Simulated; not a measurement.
# GeH2+ (doublet): one geometry, many settings at distance Ge1–H2 = 4.141 Å

Aim: run GeH2+ (doublet) at one geometry under a spread of methods and options, and see what each costs and gives.

The runs use an electronic-structure code, Gaussian basis; the settings change from run to run.

20 further runs of the same task are left out: 2 for a known fault of the program, 15 that didn't finish, 3 set aside as unsound or not needed.

**1. What is computed**

The geometry derives from a PBE0/def2-TZVP stationary point (not a proven minimum). One bond is set to the value named and the two fragments are kept rigid. No spin-orbit coupling is included. The filled d shell of Ge may be among the frozen orbitals whatever the setting's name suggests; the logs give the count.

3 atoms, charge 1, spin multiplicity 2.

Atoms are counted from 1 here; the program's logs count them from 0.

Bond lengths: Ge1–H3 1.552 Å.

**2. CASSCF(15,8)/STO-3G**

The input, in.yaml:

```yaml
crystal:
  periodic: [false, false, false]
  atoms:
    - {symbol: Ge, position_ang: [0.000000, -0.037899, 0.030414]}
    - {symbol: H, position_ang: [0.000000, 2.004067, -3.572121]}
    - {symbol: H, position_ang: [0.000000, 0.727221, 1.380276]}
basis:
  gaussian: {orbitals: STO-3G}
total_charge: 1
magnetization: {spin_polarized: false, initial_magnetization: 1}
correlation: {active_space: {window: {electrons: 15, orbitals: 8}}}
accuracy: high
output: {forces: true}
```

Launch:

```console
> dft run in.yaml --threads 1 --pin off --events-out ev --progress --plain --max-ram 2393MiB
```

The program printed:

```text
Functional definition: HF
  name "HF"
  cite "Fock, Z. Phys. 61, 126 (1930) doi:10.1007/BF01340294"
  parent pbe
  exchange = exact_x
  correlation = 0
223 factors; integrals over basis functions are off by at most 9.4e-9 eV
mean field evaluation 1: about -55851.7408 eV, gradient 6.5e0 eV
mean field evaluation 2: about -55851.7510 eV, gradient 6.5e0 eV
mean field evaluation 4: about -55851.5496 eV, gradient 3.9e0 eV
mean field evaluation 8: about -55852.0316 eV, gradient 6.2e-3 eV
mean field -55852.03163764 eV, -2052.5243048166 hartree, gradient 8.8e-9 eV, S^2 0.750000; 0 other end points of the search recorded, 0 dependent functions left out
reference -55852.03163764 eV, -2052.5243048166 hartree; 17, 16 occupied and 3, 4 virtual orbitals, 223 factors
state -55852.03163764 eV, -2052.5243048166 hartree
the calculation of the forces begins
Total energy: -55852.03163764 eV, -2052.5243048166 hartree
Atom 0 at     0.000000    -0.037899     0.030414 Å, force     0.000000     0.565180     0.996084 eV/Å
Atom 1 at     0.000000     2.004067    -3.572121 Å, force    -0.000000    -0.000542     0.001481 eV/Å
Atom 2 at     0.000000     0.727221     1.380276 Å, force    -0.000000    -0.564638    -0.997565 eV/Å
Dipole moment:    -0.000000     0.034525     0.271729 e Å
```

Run time: 0.55 s. Hardware: 1 thread of AMD EPYC, shared host.

From the report: 8 determinants; active occupations 2.00, 2.00, 2.00, 2.00, 2.00, 2.00, 2.00, 1.00. With so small a space the active step adds no correlation: the energy is the mean field's.

**3. CASSCF(1,9)/cc-pVDZ**

in.yaml, as its differences from that of step 2:

```diff
@@ -7,7 +7,6 @@
 basis:
-  gaussian: {orbitals: STO-3G}
+  gaussian: {orbitals: cc-pVDZ}
 total_charge: 1
 magnetization: {spin_polarized: false, initial_magnetization: 1}
-correlation: {active_space: {window: {electrons: 15, orbitals: 8}}}
-accuracy: high
+correlation: {active_space: {window: {electrons: 1, orbitals: 9}}}
 output: {forces: true}
```

Same command.

The program printed, shortened:

```text
Functional definition: HF
  name "HF"
  cite "Fock, Z. Phys. 61, 126 (1930) doi:10.1007/BF01340294"
  parent pbe
[...]
414 factors; integrals over basis functions are off by at most 1.2e-3 eV
[...]
mean field -56493.41127816 eV, -2076.0945718627 hartree, gradient 4.6e-7 eV, S^2 0.750000; 0 other end points of the search recorded, 0 dependent functions left out
reference -56493.41127816 eV, -2076.0945718627 hartree; 17, 16 occupied and 20, 21 virtual orbitals, 414 factors
state -56493.41127816 eV, -2076.0945718627 hartree
[...]
Total energy: -56493.41127816 eV, -2076.0945718627 hartree
Atom 0 at     0.000000    -0.037899     0.030414 Å, force    -0.000000    -0.173810    -0.307189 eV/Å
Atom 1 at     0.000000     2.004067    -3.572121 Å, force     0.000000    -0.001546     0.005673 eV/Å
Atom 2 at     0.000000     0.727221     1.380276 Å, force    -0.000000     0.175355     0.301516 eV/Å
Dipole moment:    -0.000000    -0.000492     0.187061 e Å
```

It took 2.3 s on 1 thread of AMD EPYC, shared host.

From the report: 9 determinants; active occupations 1.00, 0.00, 0.00, 0.00, 0.00, 0.00, 0.00, 0.00, 0.00. With so small a space the active step adds no correlation: the energy is the mean field's.

**4. BCCD on ROHF/STO-3G**

in.yaml, as its differences from that of step 3:

```diff
@@ -7,6 +7,6 @@
 basis:
-  gaussian: {orbitals: cc-pVDZ}
+  gaussian: {orbitals: STO-3G}
 total_charge: 1
 magnetization: {spin_polarized: false, initial_magnetization: 1}
-correlation: {active_space: {window: {electrons: 1, orbitals: 9}}}
+correlation: {method: bccd, electrons: outside_noble_gas, diis_vectors: 12}
 output: {forces: true}
```

Same command.

The program printed, shortened:

```text
Functional definition: HF
  name "HF"
  cite "Fock, Z. Phys. 61, 126 (1930) doi:10.1007/BF01340294"
  parent pbe
[...]
193 factors; integrals over basis functions are off by at most 1.2e-5 eV
[...]
mean field -55852.03162166 eV, -2052.5243042291 hartree, gradient 3.2e-6 eV, S^2 0.750000; 1 other end points of the search recorded, 0 dependent functions left out
[...]
14 core orbitals not correlated: weight in the atoms' cores, before any rotation towards them, 0.975 or more for the frozen orbitals, at most 0.015 for the correlated occupied ones
reference -55852.03162166 eV, -2052.5243042291 hartree; 3, 2 occupied and 3, 4 virtual orbitals, 193 factors
second order -0.73525555 eV of doubles, -0.00000009 eV of singles
cycle   1  -1.01664047 eV  change   -2.8e-1 eV  update   6.0e-2
[...]
cycle  12  -1.21471732 eV  change    8.3e-7 eV  update   2.2e-7
[...]
Total energy: -55853.24633897 eV, -2052.5689442671 hartree
Atom 0 at     0.000000    -0.037899     0.030414 Å, force    -0.000000     0.169467     0.298038 eV/Å
Atom 1 at     0.000000     2.004067    -3.572121 Å, force     0.000000    -0.000492     0.001342 eV/Å
Atom 2 at     0.000000     0.727221     1.380276 Å, force     0.000000    -0.168975    -0.299380 eV/Å
Dipole moment:     0.000000     0.001083     0.212832 e Å
```

Wall time 1.7 s (1 thread of AMD EPYC, shared host).

From the report: correlation -1.2147 eV; largest double amplitude 0.08.

**5. CCSDT on UHF/aug-cc-pVDZ**

The input, in.yaml:

```yaml
crystal:
  periodic: [false, false, false]
  atoms:
    - {symbol: Ge, position_ang: [0.000000, -0.037899, 0.030414]}
    - {symbol: H, position_ang: [0.000000, 2.004067, -3.572121]}
    - {symbol: H, position_ang: [0.000000, 0.727221, 1.380276]}
basis:
  gaussian: {orbitals: aug-cc-pVDZ}
total_charge: 1
magnetization: {spin_polarized: true, initial_magnetization: 1}
correlation: {method: ccsdt, electrons: outside_noble_gas}
```

Launched as before.

The program printed, shortened:

```text
Functional definition: HF
  name "HF"
  cite "Fock, Z. Phys. 61, 126 (1930) doi:10.1007/BF01340294"
  parent pbe
[...]
936 factors; integrals over basis functions are off by at most 1.8e-7 eV
[...]
mean field -56493.45249239 eV, -2076.0960864577 hartree, gradient 2.9e-6 eV, S^2 0.750270; 13 other end points of the search recorded, 0 dependent functions left out
determinant -56493.45249239 eV, -2076.0960864577 hartree, with singles and doubles -56495.55274661 eV, -2076.1732693769 hartree
determinant -56491.73848310 eV, -2076.0330977781 hartree, with singles and doubles -56493.23806393 eV, -2076.0882063573 hartree
determinant -56491.73393900 eV, -2076.0329307856 hartree, with singles and doubles -56493.23484935 eV, -2076.0880882237 hartree
determinant -56491.16855007 eV, -2076.0121531256 hartree, with singles and doubles -56492.80717712 eV, -2076.0723715590 hartree
determinant -56491.16474445 eV, -2076.0120132716 hartree, with singles and doubles -56492.80210973 eV, -2076.0721853361 hartree
determinant -56491.16110911 eV, -2076.0118796756 hartree, with singles and doubles -56492.79777782 eV, -2076.0720261413 hartree
determinant -56491.15708548 eV, -2076.0117318097 hartree, with singles and doubles -56492.79261604 eV, -2076.0718364493 hartree
14 core orbitals not correlated: weight in the atoms' cores, before any rotation towards them, 1.000 or more for the frozen orbitals, at most 0.000 for the correlated occupied ones
reference -56493.45249239 eV, -2076.0960864577 hartree; 3, 2 occupied and 37, 38 virtual orbitals, 936 factors
second order -1.50959638 eV of doubles, -0.00000000 eV of singles
cycle   1  -1.89335741 eV  change   -3.8e-1 eV  update   6.0e-2
[...]
cycle  17  -2.12827678 eV  change   -1.9e-7 eV  update   2.0e-7
Total energy: -56495.58076916 eV, -2076.1742991867 hartree
```

Run time: 24 s. Hardware: 1 thread of AMD EPYC, shared host.

From the report: ⟨S²⟩ of the determinant 0.750 (pure doublet: 0.75); correlation -2.1283 eV; T1 0.010; largest double amplitude 0.07.

**6. BCCD on ROHF/aug-cc-pVDZ**

in.yaml, as its differences from that of step 5:

```diff
@@ -9,3 +9,4 @@
 total_charge: 1
-magnetization: {spin_polarized: true, initial_magnetization: 1}
-correlation: {method: ccsdt, electrons: outside_noble_gas}
+magnetization: {spin_polarized: false, initial_magnetization: 1}
+correlation: {method: bccd, electrons: valence}
+output: {forces: true}
```

The command is unchanged.

The program printed, shortened:

```text
Functional definition: HF
  name "HF"
  cite "Fock, Z. Phys. 61, 126 (1930) doi:10.1007/BF01340294"
  parent pbe
[...]
576 factors; integrals over basis functions are off by at most 8.2e-4 eV
[...]
mean field -56493.45239825 eV, -2076.0960829983 hartree, gradient 2.3e-6 eV, S^2 0.750000; 1 other end points of the search recorded, 0 dependent functions left out
[...]
9 core orbitals not correlated: weight in the atoms' cores, before any rotation towards them, 1.000 or more for the frozen orbitals, at most 0.000 for the correlated occupied ones
reference -56493.45239825 eV, -2076.0960829983 hartree; 8, 7 occupied and 37, 38 virtual orbitals, 576 factors
second order -1.98260611 eV of doubles, -0.00002145 eV of singles
cycle   1  -2.36181888 eV  change   -3.8e-1 eV  update   5.9e-2
[...]
cycle  13  -2.56963041 eV  change    4.3e-6 eV  update   3.5e-6
[...]
Total energy: -56496.02202866 eV, -2076.1905151740 hartree
Atom 0 at     0.000000    -0.037899     0.030414 Å, force     0.000000    -0.269168    -0.500484 eV/Å
Atom 1 at     0.000000     2.004067    -3.572121 Å, force    -0.000000    -0.009533     0.021631 eV/Å
Atom 2 at     0.000000     0.727221     1.380276 Å, force     0.000000     0.278701     0.478854 eV/Å
Dipole moment:    -0.000000    -0.001869     0.131687 e Å
```

Run time: 20 s. Hardware: 1 thread of AMD EPYC, shared host; peak memory 0.26 GiB.

From the report: correlation -2.5696 eV; largest double amplitude 0.07.

**7. NEVPT2(3,9)/6-31G***

in.yaml, as its differences from that of step 6:

```diff
@@ -7,6 +7,6 @@
 basis:
-  gaussian: {orbitals: aug-cc-pVDZ}
+  gaussian: {orbitals: "6-31G*"}
 total_charge: 1
 magnetization: {spin_polarized: false, initial_magnetization: 1}
-correlation: {method: bccd, electrons: valence}
+correlation: {method: sc_nevpt2, electrons: outside_noble_gas, active_space: {window: {electrons: 3, orbitals: 9}, states: [{multiplicity: 2, weights: [1, 0.5, 1, 0.5]}]}}
 output: {forces: true}
```

Launched as before.

The program printed, shortened:

```text
Functional definition: HF
  name "HF"
  cite "Fock, Z. Phys. 61, 126 (1930) doi:10.1007/BF01340294"
  parent pbe
[...]
601 factors; integrals over basis functions are off by at most 2.2e-7 eV
[...]
mean field -56486.41124438 eV, -2075.8373253664 hartree, gradient 3.0e-6 eV, S^2 0.750000; 1 other end points of the search recorded, 0 dependent functions left out
reference -56486.41124438 eV, -2075.8373253664 hartree; 17, 16 occupied and 22, 23 virtual orbitals, 601 factors
state -56487.09883801 eV, -2075.8625939662 hartree
state -56484.64113048 eV, -2075.7722748804 hartree
state -56484.63675647 eV, -2075.7721141383 hartree
state -56482.81441882 eV, -2075.7051444648 hartree
state -56487.09883801 eV, -2075.8625939662 hartree; corrected -56487.97044681 eV, -2075.8946249988 hartree
state -56484.64113048 eV, -2075.7722748804 hartree; corrected -56485.58820051 eV, -2075.8070790620 hartree
state -56484.63675647 eV, -2075.7721141383 hartree; corrected -56485.58145218 eV, -2075.8068310655 hartree
state -56482.81441882 eV, -2075.7051444648 hartree; corrected -56484.08495432 eV, -2075.7518357832 hartree
an earlier search ended where averaged states of different weights were degenerate, so these states were given the mean of their weights and the orbitals were optimised with it; in the result, neighbours among these states lie up to 4.4e-3 eV apart
[...]
Total energy: -56486.13005450 eV, -2075.8269918287 hartree
Atom 0 at     0.000000    -0.037899     0.030414 Å, force    -0.000000    -0.562445    -1.035592 eV/Å
Atom 1 at     0.000000     2.004067    -3.572121 Å, force     0.000000    -0.012493     0.022510 eV/Å
Atom 2 at     0.000000     0.727221     1.380276 Å, force     0.000000     0.574938     1.013082 eV/Å
Dipole moment:    -0.000000     0.018097     0.214466 e Å
```

Wall time 40 s (1 thread of AMD EPYC, shared host).

From the report: 162 determinants; active occupations (of the averaged states) 1.31, 1.00, 0.42, 0.26, 0.01, 0.00, 0.00, 0.00, 0.00.

**8. The runs in one table**

Where basis and cores are those of an earlier FCI/aug-cc-pVDZ run (-56495.5820 eV), and the state is the same kind, the miss against it is given.

| level | correlated | functions | energy (eV) | from FCI (meV) | time |
| --- | --- | --- | --- | --- | --- |
| CASSCF(15,8)/STO-3G |  | 20 | -55852.0316 |  | 0.55 s |
| CASSCF(1,9)/cc-pVDZ |  | 37 | -56493.4113 |  | 2.3 s |
| BCCD on ROHF/STO-3G | outside noble gas | 20 | -55853.2463 |  | 1.7 s |
| CCSDT on UHF/aug-cc-pVDZ | outside noble gas | 54 | -56495.5808 | 1.2 | 24 s |
| BCCD on ROHF/aug-cc-pVDZ | valence | 54 | -56496.0220 |  | 20 s |
| NEVPT2(3,9)/6-31G* (mean of several states) | outside noble gas | 39 | -56486.1301 |  | 40 s |

**9. Summary of results**

| quantity | value |
| --- | --- |
| runs | 6 |
| quickest | CASSCF(15,8)/STO-3G, 0.55 s |
| slowest | NEVPT2(3,9)/6-31G* (mean of several states), 40 s |

Total energies in different bases, with other cores or another treatment of relativity can't be set against each other. NEVPT2(3,9)/6-31G* (mean of several states) took 73 times as long as CASSCF(15,8)/STO-3G; the jobs differ in more than the method.
